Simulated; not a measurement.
# AgCl: properties of a relaxed candidate, part 3 of 4

The task, for AgCl: compute bands, density of states and charges, tighten the relaxation, compute its phonons and get the carriers' masses.

DFT PBE, scalar-relativistic, plane waves, PAW. The steps go on from the part before.

### 5 Force constants and dispersion

The input, input.yaml:

```yaml
crystal:
  lattice:
    - [0.0, 3.0296700899, 3.0296700899]
    - [3.0296700899, 0.0, 3.0296700899]
    - [3.0296700899, 3.0296700899, 0.0]
  atoms:
    - { symbol: Ag, position: [0.0, 0.0, 0.0] }
    - { symbol: Cl, position: [0.25, 0.25, 0.25] }
basis:
  ecutwfc: 420
kpoints:
  mp_grid: { grid: [8, 8, 8] }
hamiltonian:
  xc: pbe
scf:
  occupations: { method: fixed }
output:
  eigenvalues: true
phonons:
  method: dfpt
  dielectric: true
  rigid_motions: translations
  eigenvectors: true
  qmesh: [4, 4, 4]
  temperatures: { t_max: 1000, t_step: 100 }
  qpath:
    path:
      - [[0.0, 0.0, 0.0], [-0.5, -0.5, 0.0], [-0.375, -0.375, 0.25]]
      - [[-0.375, 0.0, 0.375], [0.0, 0.0, 0.0], [0.0, 0.0, 0.5], [-0.5, -0.25, 0.25], [-0.5, -0.5, 0.0]]
    npoints: 8
```

Command:

```bash
> dft run input.yaml --threads 1 --pin off --max-ram 2048MiB --backend cpu --events-out ev --progress --plain --runs-dir out
```

The program printed:

```text
Warning: phonons: the dynamical matrix that this run interpolates holds no multipole term above the dipole-dipole one, and a site of this crystal is no centre of inversion, so its interpolated transverse optical and acoustic branches and sound speeds can stay off near Gamma, and the density of states and the thermodynamics with them. What a run solves at a wave vector of phonons.qpoints, Gamma apart, where the deck admits one, is free of this, and under fd what a larger phonons.supercell samples
Warning: RAYON_NUM_THREADS=1 ignored (pool sized by the plan → 1); use --threads N
Engine: dft, aarch64-unknown-linux-gnu
Pseudopotentials: kind: paw
Pseudopotential: Ag, paw, valence charge 19, recommended cutoff 420 eV (normal), Ag.paw
Pseudopotential: Cl, paw, valence charge 7, recommended cutoff 420 eV (normal), Cl.paw
Functional definition: PBE
  parameter kappa = 0.804
  parameter beta = 0.06672455060314922
  exchange = pbe_x(kappa = kappa, mu = beta*pi^2/3)
  correlation = pbe_c(beta = beta)
Crystal: 2 atoms, lattice volume = 55.618 Å³
Basis set: ecut = 420 eV, 1067 PW (Γ), exchange–correlation on 60×60×60 points (8 copies of the dense FFT grid, shifted against one another)
Bands: 17, of which v1, the nominal top of the filled ones, is band 13 counted from 1 (12 counted from 0)
Symmetry: 24 space group operations
k-points: 95 of 512 (irreducible under 4 space group operations, time reversal used)
Non-local potential: Ag, projectors of the file, l = 0: 3, l = 1: 2, l = 2: 2, l = 3: 1
Non-local potential: Cl, projectors of the file, l = 0: 2, l = 1: 2, l = 2: 2
PAW form: soft (Blöchl's): semilocal exchange-correlation on the pseudo side does not see the compensation charge
PAW one-centre angular grid: Ag, 590 points (default); XC on 64 Gauss nodes
PAW one-centre angular grid: Cl, 110 points (default); XC on 64 Gauss nodes
Initial density: superposition of atomic densities (neutral atoms: chi_scale 0, normalization atom), corrected by the library's trained network
Initial wavefunctions: pseudopotential atomic-orbital guess
Functional: x = pbe(κ = 0.804, μ = 0.2195149727645171), c = pbe(β = 0.06672455060314922)
SCF iter   1: F=—  HF=-8670.947132 eV  |F-HF|=—  |Δ(HF+E_count)|=         —  Δρ=5.12e-4  dr2=1.83e-4  ethr=1.77e-3  ⟨swp⟩=4.8  Hψ=6733  notcnv=0  defer=188
preconditioner: auto → none  [insulator: Δε(μ)=1.292 eV  Ē_g=10.521 eV  n_scr=14 (ndim 8)  ℏωp=21.1 eV  f_vac=0.220  ε∞_Penn≈5.0]
SCF iter   2: F=—  HF=-8670.948311 eV  |F-HF|=—  |Δ(HF+E_count)|=   1.18e-3  Δρ=3.85e-4  dr2=5.81e-5  ethr=7.03e-7  ⟨swp⟩=3.1  Hψ=4392  notcnv=0  defer=188
SCF iter   3: F=—  HF=-8670.948373 eV  |F-HF|=—  |Δ(HF+E_count)|=   6.13e-5  Δρ=1.54e-4  dr2=9.86e-6  ethr=2.23e-7  ⟨swp⟩=2.0  Hψ=2536  notcnv=0  defer=162
SCF iter   4: F=—  HF=-8670.948403 eV  |F-HF|=—  |Δ(HF+E_count)|=   3.06e-5  Δρ=6.60e-5  dr2=2.23e-6  ethr=3.79e-8  ⟨swp⟩=2.0  Hψ=2505  notcnv=0  defer=94
SCF iter   5: F=—  HF=-8670.948416 eV  |F-HF|=—  |Δ(HF+E_count)|=   1.22e-5  Δρ=1.99e-5  dr2=1.96e-7  ethr=8.57e-9  ⟨swp⟩=2.0  Hψ=2545  notcnv=0  defer=81
SCF iter   6: F=—  HF=-8670.948416 eV  |F-HF|=—  |Δ(HF+E_count)|=   5.91e-7  Δρ=1.14e-5  dr2=5.33e-8  ethr=7.54e-10  ⟨swp⟩=2.0  Hψ=2369  notcnv=0  defer=93
SCF iter   7: F=—  HF=-8670.948416 eV  |F-HF|=—  |Δ(HF+E_count)|=   4.93e-8  Δρ=2.94e-6  dr2=3.43e-9  ethr=2.05e-10  ⟨swp⟩=2.4  Hψ=2600  notcnv=0  defer=93
SCF iter   8: F=—  HF=-8670.948416 eV  |F-HF|=—  |Δ(HF+E_count)|=  5.71e-10  Δρ=9.50e-7  dr2=3.71e-10  ethr=1.32e-11  ⟨swp⟩=2.6  Hψ=2725  notcnv=0  defer=93
SCF iter   9: F=-8670.948416 eV  HF=-8670.948416 eV  |F-HF|=2.00e-11  |Δ(HF+E_count)|=  6.55e-11  Δρ=2.68e-7  dr2=2.85e-11  ethr=1.00e-12  ⟨swp⟩=8.2  Hψ=9004  notcnv=0
SCF 1 converged in 9 iterations: F = -8670.948416 eV  dr2 = 2.85e-11
DFPT response loops at Γ: preconditioner auto → none (the input reference at scf.mixing.eps_inf says where Resta's filter doesn't serve); β = 0.50; Broyden in place of MSR1
── the response to a field inside a basis, on 8×8×8 k-points: an SCF that follows is theirs, and a resumed run solves both again ──
Bands: 14, of which v1, the nominal top of the filled ones, is band 13 counted from 1 (12 counted from 0)
k-points: 60 of 512 (irreducible under 6 space group operations, time reversal used)
Initial density: handed on by an earlier stage of this run
Initial wavefunctions: pseudopotential atomic-orbital guess (no wavefunctions were taken with the density)
Eigensolver: Dense (60 Hₖ)
SCF iter   1: F=—  HF=-8670.945368 eV  |F-HF|=—  |Δ(HF+E_count)|=         —  Δρ=3.26e-4  dr2=7.26e-6  ethr=1.00e-1
preconditioner: auto → none  [insulator: Δε(μ)=1.458 eV  Ē_g=7.788 eV  n_scr=14 (ndim 8)  ℏωp=21.1 eV  f_vac=0.220  ε∞_Penn≈8.4]
SCF iter   2: F=—  HF=-8670.945378 eV  |F-HF|=—  |Δ(HF+E_count)|=   9.39e-6  Δρ=1.61e-4  dr2=2.92e-6  ethr=2.79e-8
SCF iter   3: F=—  HF=-8670.945381 eV  |F-HF|=—  |Δ(HF+E_count)|=   3.54e-6  Δρ=6.43e-5  dr2=8.40e-7  ethr=1.12e-8
SCF iter   4: F=-8670.945382 eV  HF=-8670.945382 eV  |F-HF|=8.86e-9  |Δ(HF+E_count)|=   2.53e-7  Δρ=9.12e-6  dr2=2.89e-8  ethr=3.23e-9
SCF 1 converged in 4 iterations: F = -8670.945382 eV  dr2 = 2.89e-8
DFPT response loops at Γ: mixed as the last ones told, above
NSCF: frozen V_eff on 29 k-points
NSCF: frozen V_eff on 576 k-points
DFPT response loops at q = (0, 0, 0.25) (fractional): mixed as the last ones told, above
NSCF: frozen V_eff on 300 k-points
DFPT response loops at q = (0, 0, -0.5) (fractional): mixed as the last ones told, above
NSCF: frozen V_eff on 328 k-points
DFPT response loops at q = (0, 0.25, 0.25) (fractional): mixed as the last ones told, above
NSCF: frozen V_eff on 1024 k-points
DFPT response loops at q = (0, 0.25, -0.5) (fractional): mixed as the last ones told, above
NSCF: frozen V_eff on 576 k-points
DFPT response loops at q = (0, 0.25, -0.25) (fractional): mixed as the last ones told, above
NSCF: frozen V_eff on 190 k-points
DFPT response loops at q = (0, -0.5, -0.5) (fractional): mixed as the last ones told, above
NSCF: frozen V_eff on 328 k-points
DFPT response loops at q = (0.25, -0.5, -0.25) (fractional): mixed as the last ones told, above
SCF converged after 9 iterations
Free energy (F): -8670.948416 eV
Harris-Foulkes:  -8670.948416 eV  (|F-HF|=2.00e-11)
Internal energy: -8670.948416 eV  (E = F + TS)
E sigma→0 (E₀):  -8670.948416 eV
Fermi energy:    4.684122 eV
--- Per-component energies (eV) ---
  E_band       = -440.852386
  E_kinetic    = 688.704654
  E_local      = -3786.289194  (includes V_loc(G=0)·N_el)
  E_nonlocal   = 112.163509
  E_hartree    = 1655.846624
  E_xc         = -289.694888
  E_vxc        = -353.726883  (∫ρ·V_xc dr)
  E_paw        = -4564.608463  (= ΣΔE_a)
  E_vpaw       = -413.398437  (= ΣTr[D̂ρ^β])
  E_aug_tail   = 0.000399  (compensation charges beyond the density's cutoff)
  E_ewald      = -2487.071057
  E_smearing   = -0.000000  (= −TS)
  E_closure    = -0.000000  (closes the sum)
  Σ components = -8670.948416   (vs F -8670.948416, Δ=0.00e0)
--- Band table (eV; the first three rows and the last of 95) ---
  k-point 0: bands = ["-84.7933", "-48.3274", "-48.3274", "-48.3274", "-9.9783", "0.8038", "0.8038", "0.8038", "2.6683", "2.6683", "4.6841", "4.6841", "4.6841", "5.9789", "12.7427", "12.7427", "12.7427"]
  k-point 1: bands = ["-84.7933", "-48.3276", "-48.3275", "-48.3275", "-9.9547", "0.7658", "0.8322", "0.8322", "2.6644", "2.6644", "4.3018", "4.6145", "4.6145", "6.4712", "12.2856", "12.8759", "12.8759"]
  k-point 2: bands = ["-84.7933", "-48.3278", "-48.3275", "-48.3275", "-9.8974", "0.7117", "0.8993", "0.8993", "2.6697", "2.6697", "3.6448", "4.4369", "4.4369", "7.3772", "11.6071", "13.0920", "13.0920"]
  k-point 94: bands = ["-84.7933", "-48.3281", "-48.3279", "-48.3278", "-9.7627", "0.8284", "0.9665", "1.3040", "2.6110", "2.8775", "2.9859", "3.0258", "3.7373", "10.1223", "10.8394", "12.5060", "13.2309"]
--- Phonons (Γ-DFPT): 2 representative perturbations + reference, on 95 of 512 k-points (Σ response iterations 6) ---
  k mesh reduced under 4 symmetry operations, with k and −k counted as one. Each operation leaves every solved perturbation unchanged. A smaller set is not considered because the run solves the response to a homogeneous field
  ASR residual: 1.939e-4 → 0.000e0 eV/Å²; symmetrization residual: 7.995e-6 eV/Å²
  ASR residual per site (eV/Å²): 1.94e-4 8.49e-5
  Γ frequencies (cm⁻¹): 0.00 0.00 0.00 119.25 119.25 119.25
  ε∞ (high-frequency dielectric tensor):
        3.776991     0.000000     0.000000
        0.000000     3.776991     0.000000
        0.000000     0.000000     3.776991
  ε⁰ (static dielectric tensor: ions relaxed, cell fixed):
        7.550083     0.000000     0.000000
        0.000000     7.550083     0.000000
        0.000000     0.000000     7.550083
  ε⁰ − ε∞ (ionic part):
        3.773093     0.000000     0.000000
        0.000000     3.773093     0.000000
        0.000000     0.000000     3.773093
  softest optical mode at Γ: 119.25 cm⁻¹; the repairs (sum rule, projections) moved no ω² at Γ by more than (1.01 cm⁻¹)²
  Born effective charges Z* (e; rows j = field, columns β = displacement):
    site 0:
         1.27206    0.00000   -0.00000
         0.00000    1.27206    0.00000
         0.00000    0.00000    1.27206
    site 1:
        -1.27206   -0.00000    0.00000
        -0.00000   -1.27206   -0.00000
        -0.00000   -0.00000   -1.27206
  Z* charge neutrality: 1.895e-4 e pre-enforcement
  solved inside a basis spanned on kpoints, on 8×8×8 k-points, its susceptibility summed on 12×12×12: ε∞ is read to err by 8.7e-3, Z* by 2.0e-2 e (field_mesh: kpoints solves on kpoints); Z* is corrected for what the basis lacks
  optical modes at Γ without the LO–TO term, one row a degenerate level:
      ω (cm⁻¹)  modes    IR ((D/Å)²/amu)
        119.25      3             4.1975
  optical modes at Γ + LO–TO along q̂ = [1.0000, 0.0000, 0.0000]:
      ω (cm⁻¹)  modes    IR ((D/Å)²/amu)
        119.25      2             2.7983
        168.60      1             1.3992
  optical modes at Γ + LO–TO along q̂ = [0.0000, 1.0000, 0.0000]:
      ω (cm⁻¹)  modes    IR ((D/Å)²/amu)
        119.25      2             2.7983
        168.60      1             1.3992
  optical modes at Γ + LO–TO along q̂ = [0.0000, 0.0000, 1.0000]:
      ω (cm⁻¹)  modes    IR ((D/Å)²/amu)
        119.25      2             2.7983
        168.60      1             1.3992
--- Phonons (arbitrary-q DFPT): 8 irreducible q on the 4×4×4 mesh ---
  q = [0.0000, 0.0000, 0.0000] (star 1, of the zone-centre solve; hermiticity 1.15e-5, symmetrization 6.66e-13): -0.00 0.00 0.00 119.25 119.25 119.25
  q = [0.0000, 0.0000, 0.2500] (star 8, 2 solved perturbations on 288 of 512 k-point pairs; hermiticity 1.73e-6, symmetrization 6.08e-12): 15.40 15.40 60.90 131.61 131.61 180.87
  q = [0.0000, 0.0000, -0.5000] (star 4, 2 solved perturbations on 150 of 512 k-point pairs; hermiticity 1.75e-6, symmetrization 4.72e-12): 18.41 18.41 78.96 142.43 142.43 194.34
  q = [0.0000, 0.2500, 0.2500] (star 6, 4 solved perturbations in 528 linear systems a pass and spin channel, the states on 164 of 512 k-point pairs; hermiticity 4.09e-6, symmetrization 1.61e-12): 21.78 21.78 64.81 144.89 144.89 176.94
  q = [0.0000, 0.2500, -0.5000] (star 24, 4 solved perturbations in 1600 linear systems a pass and spin channel, the states on 512 of 512 k-point pairs; hermiticity 1.65e-6, symmetrization 9.50e-13): 22.47 29.46 81.36 154.76 162.53 186.64
  q = [0.0000, 0.2500, -0.2500] (star 12, 4 solved perturbations in 904 linear systems a pass and spin channel, the states on 288 of 512 k-point pairs; hermiticity 1.94e-6, symmetrization 1.40e-12): 19.39 31.13 76.40 142.97 161.67 184.93
  q = [0.0000, -0.5000, -0.5000] (star 3, 4 solved perturbations in 308 linear systems a pass and spin channel, the states on 95 of 512 k-point pairs; hermiticity 2.95e-6, symmetrization 6.89e-13): 23.90 23.90 86.82 165.63 165.63 185.86
  q = [0.2500, -0.5000, -0.2500] (star 6, 4 solved perturbations in 502 linear systems a pass and spin channel, the states on 164 of 512 k-point pairs; hermiticity 2.61e-6, symmetrization 5.09e-13): 28.58 29.16 85.20 167.09 171.60 181.12
  sum rule: each row above includes the acoustic sum rule's correction from the zone centre's row sums; it moved no ω² by more than (0.81 cm⁻¹)²
  mesh force constants: q→R imaginary residual 1.76e-18; ASR residual 1.939e-4 → 0.000e0 eV/Å²; symmetrization residual 2.220e-15 eV/Å²
  interpolated dispersion: 51 rows × 6 modes
  density of states and harmonic sums: on the 20×20×20 q-mesh, interpolated from the force constants of a 4×4×4 supercell (with the dipole–dipole term)
  largest difference from the sums on the solved wave vectors: F 1.20e-2 eV, S 1.57e-5 and C_V 3.70e-6 eV/K
  zero-point energy: 0.037986 eV/cell   skipped modes (ω ≤ 0): 7, of them read as no rigid motion or as one in doubt: 4 (3.500e-3 modes/cell left out, lowest -2.65 cm⁻¹)   left out of the sums: 6.46e-4 of the cell's modes: C_V's classical limit lies that fraction below 3 k_B per atom; for a crystal, a wire or a layer, F and S can be off by more, and a phonons.interpolated_qmesh denser along its periods is the remedy for the sampling
```

Run time: 5.8 min. Hardware: 1 thread of Arm Neoverse V2, shared host; peak memory 1.2 GiB.

Frequencies at the path's corners, from the force constants of the 4×4×4 mesh (cm⁻¹):

```
point           frequencies
    X  24 24 87 166 166 186
    U  21 29 85 159 174 184
    K  21 29 85 159 174 184
    L  18 18 79 142 142 194
    W  29 29 85 167 172 181
```

Phonon density of states in bins of 10 cm⁻¹:

bin centre (cm⁻¹), share of modes (%) and a bar:
```
        0        0.2 
       10        1.5 ###
       20       15.7 #############################
       30       16.1 ##############################
       40        0.3 #
       50        0.6 #
       60        1.3 ##
       70        3.0 ######
       80       10.0 ###################
       90        1.3 ##
      100        0.0 
      110        0.0 
      120        0.5 #
      130        2.5 #####
      140        6.2 ############
      150        9.1 #################
      160        9.6 ##################
      170        6.4 ############
      180        8.6 ################
      190        7.2 #############
```

Harmonic thermodynamics from phthermo.tsv, per atom:

```
T (K)  F_vib (meV)  S (k_B)  C_V (k_B)
    0         19.0     0.00       0.00
  100          5.0     3.12       2.41
  200        -30.5     4.96       2.82
  300        -78.6     6.12       2.92
  400       -135.1     6.97       2.95
  500       -198.1     7.63       2.97
  600       -266.2     8.17       2.98
  700       -338.7     8.63       2.98
  800       -414.8     9.03       2.99
  900       -494.1     9.38       2.99
 1000       -576.3     9.69       2.99
```

(Part 3 of 4 ends here.)
